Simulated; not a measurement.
# CH₇ClOSi₂: single points with varied inputs

How do the results and run time of CH₇ClOSi₂ respond when the settings are drawn wide?

Computed with an electronic-structure code, Gaussian basis. Level: the settings change from run to run.

**1. The relaxed structure**

The structure was relaxed beforehand with PBE0-D4 in a triple-zeta def2 set.

SMILES `C[Si](O)([SiH3])Cl`, 12 atoms, charge 0, spin multiplicity 1.

Atoms are counted from 1 here; the program's logs count them from 0.

Bond lengths: C1–Si2 1.859 Å, C1–H6 1.092 Å, C1–H7 1.093 Å, C1–H8 1.093 Å, Si2–O3 1.642 Å, Si2–Si4 2.338 Å, Si2–Cl5 2.077 Å, O3–H9 0.959 Å, Si4–H10 1.488 Å, Si4–H11 1.488 Å, Si4–H12 1.485 Å. Angles: Si2–C1–H6 110.6°, Si2–C1–H7 110.7°, Si2–C1–H8 110.3°, H6–C1–H7 108.0°, H6–C1–H8 108.6°, H7–C1–H8 108.5°, C1–Si2–O3 112.3°, C1–Si2–Si4 114.8°, C1–Si2–Cl5 106.4°, O3–Si2–Si4 106.3°, O3–Si2–Cl5 109.1°, Si4–Si2–Cl5 107.8°, Si2–O3–H9 118.4°, Si2–Si4–H10 110.5°, Si2–Si4–H11 109.0°, Si2–Si4–H12 110.2°, H10–Si4–H11 108.5°, H10–Si4–H12 109.3° and more.

**2. wB97X/x2c-TZVPPall**

Contents of in.yaml:

```yaml
crystal:
  periodic: [false, false, false]
  atoms:
    - {symbol: C, position_ang: [-1.213070, 1.191472, -0.342298]}
    - {symbol: Si, position_ang: [0.423960, 0.319900, -0.219634]}
    - {symbol: O, position_ang: [1.028181, -0.081370, -1.693157]}
    - {symbol: Si, position_ang: [0.391586, -1.651662, 1.036616]}
    - {symbol: Cl, position_ang: [1.724413, 1.644455, 0.711995]}
    - {symbol: H, position_ang: [-1.591917, 1.439819, 0.651701]}
    - {symbol: H, position_ang: [-1.114276, 2.122019, -0.907864]}
    - {symbol: H, position_ang: [-1.945638, 0.555086, -0.845308]}
    - {symbol: H, position_ang: [1.239001, 0.625037, -2.306999]}
    - {symbol: H, position_ang: [-0.513507, -2.653856, 0.410873]}
    - {symbol: H, position_ang: [-0.112418, -1.346651, 2.402862]}
    - {symbol: H, position_ang: [1.760685, -2.219548, 1.135212]}
basis:
  gaussian: {orbitals: x2c-TZVPPall}
hamiltonian: {xc: {name: wB97X}}
output: {forces: true}
```

On the command line:

```
> dft run in.yaml --threads 4 --pin off --events-out ev --progress --plain --max-ram 10444MiB
```

Output, shortened:

```text
Functional definition: wB97X
  name "wB97X"
  cite "Chai & Head-Gordon, J. Chem. Phys. 128, 084106 (2008) doi:10.1063/1.2834918"
  cite "Becke, J. Chem. Phys. 107, 8554 (1997) doi:10.1063/1.475007"
[...]
  # The coefficients of nought are those of the uniform gas.
[...]
      + exact_x_lr(omega)
[...]
      + integral(e_c_pw_opposite_spin*poly(b97_u_opposite, 1, cos1, cos2, cos3, cos4))
1645 factors; their error is unknown
358 factors; integrals over basis functions are off by at most 1.1e-5 eV
[...]
mean field -31554.25688661 eV, -1159.5975523395 hartree, gradient 2.0e-5 eV, S^2 0.000000; 0 other end points of the search recorded, 0 dependent functions left out
[...]
reference -31554.25684783 eV, -1159.5975509141 hartree; 33, 33 occupied and 253, 253 virtual orbitals, 1645 factors
Total energy: -31554.25684783 eV, -1159.5975509141 hartree
Relativity: scalar
Atom 0 at    -1.213070     1.191472    -0.342298 Å, force     0.005330     0.007271    -0.015299 eV/Å
Atom 1 at     0.423960     0.319900    -0.219634 Å, force    -0.037404    -0.028495     0.094051 eV/Å
Atom 2 at     1.028181    -0.081370    -1.693157 Å, force     0.045497     0.171517    -0.128204 eV/Å
Atom 3 at     0.391586    -1.651662     1.036616 Å, force    -0.003526    -0.048766     0.031353 eV/Å
Atom 4 at     1.724413     1.644455     0.711995 Å, force    -0.018748    -0.018469    -0.022225 eV/Å
Atom 5 at    -1.591917     1.439819     0.651701 Å, force     0.014923    -0.009512    -0.053956 eV/Å
Atom 6 at    -1.114276     2.122019    -0.907864 Å, force    -0.016091    -0.055979     0.034843 eV/Å
Atom 7 at    -1.945638     0.555086    -0.845308 Å, force     0.032626     0.045005     0.028529 eV/Å
Atom 8 at     1.239001     0.625037    -2.306999 Å, force    -0.025125    -0.147131     0.080321 eV/Å
Atom 9 at    -0.513507    -2.653856     0.410873 Å, force     0.059214     0.065379     0.039582 eV/Å
Atom 10 at    -0.112418    -1.346651     2.402862 Å, force     0.031534    -0.020974    -0.081354 eV/Å
Atom 11 at     1.760685    -2.219548     1.135212 Å, force    -0.088231     0.040152    -0.007641 eV/Å
Dipole moment:    -0.298221     0.129270    -0.239834 e Å
```

It took 13 s on 4 threads of Arm Neoverse V1, shared host; peak memory 1.2 GiB.

Largest force 0.219 eV/Å, dipole 1.94 D.

**3. revPBE0/def2-TZVP**

Set apart from the defaults: D3(BJ) dispersion, the search for lower states set to light.

in.yaml, as its differences from that of step 2:

```diff
@@ -16,4 +16,4 @@
 basis:
-  gaussian: {orbitals: x2c-TZVPPall}
-hamiltonian: {xc: {name: wB97X}}
-output: {forces: true}
+  gaussian: {orbitals: def2-TZVP}
+hamiltonian: {xc: {name: revPBE0}, dispersion: d3bj}
+scf: {lower_state_search: light}
```

Launched as before.

Output, shortened:

```text
Functional definition: revPBE0
  name "revPBE0"
  cite "Zhang & Yang, Phys. Rev. Lett. 80, 890 (1998) doi:10.1103/PhysRevLett.80.890"
  cite "Adamo & Barone, J. Chem. Phys. 110, 6158 (1999) doi:10.1063/1.478522"
  cite "Perdew, Burke & Ernzerhof, Phys. Rev. Lett. 77, 3865 (1996) doi:10.1103/PhysRevLett.77.3865"
[...]
1443 factors; their error is unknown
[...]
mean field -31475.00907786 eV, -1156.6852490841 hartree, gradient 3.1e-5 eV, S^2 0.000000; 0 other end points of the search recorded, 0 dependent functions left out
reference -31475.00912331 eV, -1156.6852507542 hartree; 33, 33 occupied and 182, 182 virtual orbitals, 1443 factors
Total energy: -31475.65936771 eV, -1156.7091467951 hartree
```

It took 2.8 s on 4 threads of Arm Neoverse V1, shared host; peak memory 0.46 GiB.

**4. r2SCAN0/6-31G***

This run has finite nuclei, D3(BJ) dispersion, high accuracy.

in.yaml, as its differences from that of step 3:

```diff
@@ -16,4 +16,4 @@
 basis:
-  gaussian: {orbitals: def2-TZVP}
-hamiltonian: {xc: {name: revPBE0}, dispersion: d3bj}
-scf: {lower_state_search: light}
+  gaussian: {orbitals: "6-31G*", nuclear_model: gaussian}
+hamiltonian: {xc: {name: r2SCAN0}, dispersion: d3bj}
+accuracy: high
```

The command is unchanged.

Output, shortened:

```text
Warning: the engine holds no damping parameters fitted to this dispersion correction and functional, so the run takes those fitted to r2scan0 beside the three-body term, which d3bj leaves out (hamiltonian.dispersion, under Limitations)
Functional definition: r2SCAN0
  name "r2SCAN0"
  cite "Bursch, Neugebauer, Ehlert & Grimme, J. Chem. Phys. 156, 134105 (2022) doi:10.1063/5.0086040"
  cite "Furness, Kaplan, Ning, Perdew & Sun, J. Phys. Chem. Lett. 11, 8208 (2020) doi:10.1021/acs.jpclett.0c02405"
  cite "Furness, Kaplan, Ning, Perdew & Sun, J. Phys. Chem. Lett. 11, 9248 (2020) doi:10.1021/acs.jpclett.0c03077"
  parent r2scan
[...]
2260 factors; integrals over basis functions are off by at most 4.9e-9 eV
[...]
mean field -31472.82740554 eV, -1156.6050741051 hartree, gradient 2.5e-8 eV, S^2 0.000000; 0 other end points of the search recorded, 0 dependent functions left out
reference -31472.82740623 eV, -1156.6050741303 hartree; 33, 33 occupied and 68, 68 virtual orbitals, 2260 factors
Total energy: -31472.93738426 eV, -1156.6091157486 hartree
```

Wall time 9 s (4 threads of Arm Neoverse V1, shared host); peak memory 0.54 GiB.

**5. B3LYP5/6-31G**

in.yaml, as its differences from that of step 4:

```diff
@@ -16,4 +16,3 @@
 basis:
-  gaussian: {orbitals: "6-31G*", nuclear_model: gaussian}
-hamiltonian: {xc: {name: r2SCAN0}, dispersion: d3bj}
-accuracy: high
+  gaussian: {orbitals: 6-31G}
+hamiltonian: {xc: {name: B3LYP5}}
```

Launched as before.

Output, shortened:

```text
Functional definition: B3LYP5
  name "B3LYP5"
  cite "Stephens, Devlin, Chabalowski & Frisch, J. Phys. Chem. 98, 11623 (1994) doi:10.1021/j100096a001"
  cite "Becke, Phys. Rev. A 38, 3098 (1988) doi:10.1103/PhysRevA.38.3098"
  cite "Lee, Yang & Parr, Phys. Rev. B 37, 785 (1988) doi:10.1103/PhysRevB.37.785"
  cite "Vosko, Wilk & Nusair, Can. J. Phys. 58, 1200 (1980) doi:10.1139/p80-159"
[...]
846 factors; integrals over basis functions are off by at most 2.2e-4 eV
[...]
mean field -31468.53775742 eV, -1156.4474324442 hartree, gradient 3.2e-5 eV, S^2 0.000000; 0 other end points of the search recorded, 0 dependent functions left out
reference -31468.53802461 eV, -1156.4474422631 hartree; 33, 33 occupied and 38, 38 virtual orbitals, 846 factors
Total energy: -31468.53802461 eV, -1156.4474422631 hartree
```

Wall time 1.1 s (4 threads of Arm Neoverse V1, shared host).

**6. PBE-QIDH/aug-cc-pVDZ**

Set apart from the defaults: multiplicity 3, atoms shaken by 0.03 Å.

Contents of in.yaml:

```yaml
crystal:
  periodic: [false, false, false]
  atoms:
    - {symbol: C, position_ang: [-1.214116, 1.175415, -0.320722]}
    - {symbol: Si, position_ang: [0.487294, 0.318748, -0.161915]}
    - {symbol: O, position_ang: [1.016355, -0.086850, -1.720058]}
    - {symbol: Si, position_ang: [0.414126, -1.628602, 1.033481]}
    - {symbol: Cl, position_ang: [1.674021, 1.613988, 0.713511]}
    - {symbol: H, position_ang: [-1.580268, 1.469056, 0.665922]}
    - {symbol: H, position_ang: [-1.128614, 2.096979, -0.889931]}
    - {symbol: H, position_ang: [-1.925164, 0.536552, -0.861595]}
    - {symbol: H, position_ang: [1.205439, 0.630390, -2.342611]}
    - {symbol: H, position_ang: [-0.492408, -2.649561, 0.419028]}
    - {symbol: H, position_ang: [-0.087176, -1.351280, 2.409631]}
    - {symbol: H, position_ang: [1.775223, -2.205504, 1.171882]}
basis:
  gaussian: {orbitals: aug-cc-pVDZ}
magnetization: {spin_polarized: true, initial_magnetization: 2}
hamiltonian: {xc: {name: PBE-QIDH}}
output: {forces: true}
```

Same command.

Output, shortened:

```text
Functional definition: PBE-QIDH
  name "PBE-QIDH"
  cite "Brémond, Sancho-García, Pérez-Jiménez & Adamo, J. Chem. Phys. 141, 031101 (2014) doi:10.1063/1.4890314"
  cite "Perdew, Burke & Ernzerhof, Phys. Rev. Lett. 77, 3865 (1996) doi:10.1103/PhysRevLett.77.3865"
[...]
1866 factors; integrals over basis functions are off by at most 9.5e-4 eV
[...]
mean field -31442.59276680 eV, -1155.4939716252 hartree, gradient 2.2e-6 eV, S^2 2.010930; 4 other end points of the search recorded, 0 dependent functions left out
17 core orbitals not correlated: weight in the atoms' cores, before any rotation towards them, 1.000 or more for the frozen orbitals, at most 0.000 for the correlated occupied ones
reference -31442.59280584 eV, -1155.4939730596 hartree; 17, 15 occupied and 156, 158 virtual orbitals, 1866 factors
second order -22.13937002 eV of doubles, -0.00000000 eV of singles
[...]
Atom 2 at     1.016355    -0.086850    -1.720058 Å, force    -0.168914     0.333667    -0.045365 eV/Å
Atom 3 at     0.414126    -1.628602     1.033481 Å, force    -0.296124    -1.451171     0.719339 eV/Å
Atom 4 at     1.674021     1.613988     0.713511 Å, force     1.727132     1.274240     1.221947 eV/Å
Atom 5 at    -1.580268     1.469056     0.665922 Å, force    -0.037860    -0.328965     0.034754 eV/Å
Atom 6 at    -1.128614     2.096979    -0.889931 Å, force     0.485798     0.320957    -0.468860 eV/Å
Atom 7 at    -1.925164     0.536552    -0.861595 Å, force     0.043961    -0.066725     0.296632 eV/Å
Atom 8 at     1.205439     0.630390    -2.342611 Å, force     0.091704     0.042740    -0.070302 eV/Å
Atom 9 at    -0.492408    -2.649561     0.419028 Å, force    -0.155233     0.515203    -0.298487 eV/Å
Atom 10 at    -0.087176    -1.351280     2.409631 Å, force    -0.056936    -0.062417     0.760680 eV/Å
Atom 11 at     1.775223    -2.205504     1.171882 Å, force     0.512305     0.074542     0.187401 eV/Å
Dipole moment:    -0.293827     0.339770    -0.052520 e Å
```

Wall time 53 s (4 threads of Arm Neoverse V1, shared host); peak memory 1.1 GiB.

Largest force 2.743 eV/Å, dipole 2.17 D, ⟨S²⟩ 2.011.

[end of part 1 of 2]
